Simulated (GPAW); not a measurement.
# InCu in GPAW: the effect of strain hydrostatic

The system is InCu.

```
CELL_PARAMETERS angstrom
4.00957 0.00000 0.00000
-2.00479 3.47239 0.00000
0.00000 0.00000 4.73823
ATOMIC_POSITIONS crystal
In 0.66667 0.33333 0.75000
In 0.33333 0.66667 0.25000
Cu 0.00000 0.00000 0.00000
Cu 0.00000 0.00000 0.50000
```

The cell comes from a database or a generator and needn't be the stable form of this composition.

Alike in all runs:

```yaml
Program: GPAW 26.7.0
Task: single point
Functional: PBEsol
Potentials_or_basis: PAW data sets generated in the run's folder for this functional
Cutoff: 600 eV
Basis: pw
k_mesh: 7 × 7 × 6
Occupations: fermi-dirac, width 0.05 eV
Spin: no spin polarisation
Maxiter: 150
```

```csv
strain hydrostatic,pressure (GPa)
-0.04,?
-0.02,3.7
-0.01,0.7
0,-1.8
0.01,-3.9
0.02,-5.7
0.04,-8.4
```

Task: What does the run with strain hydrostatic -0.04 give?

Result: Pressure 11.2 GPa.

Worked out: A parabola through the other rows of the pressure, of slope -374 GPa per unit of strain hydrostatic there, extrapolates to 10.4 GPa, against the run's 11.2.

Caveats: with these Cu and Au data sets, volumes or pressures lay over 1.5 % or 2 GPa off other programs in two to four cells of ten; the density grid can change from cell to cell, which puts small steps into energies and stress.

Time and hardware: 7 timed runs behind this (PBEsol single point; inputs of 4 atoms) needed 74 to 82 s of wall time each (median 76 s), on one thread of Arm Neoverse V2. The hosts were shared with other jobs.
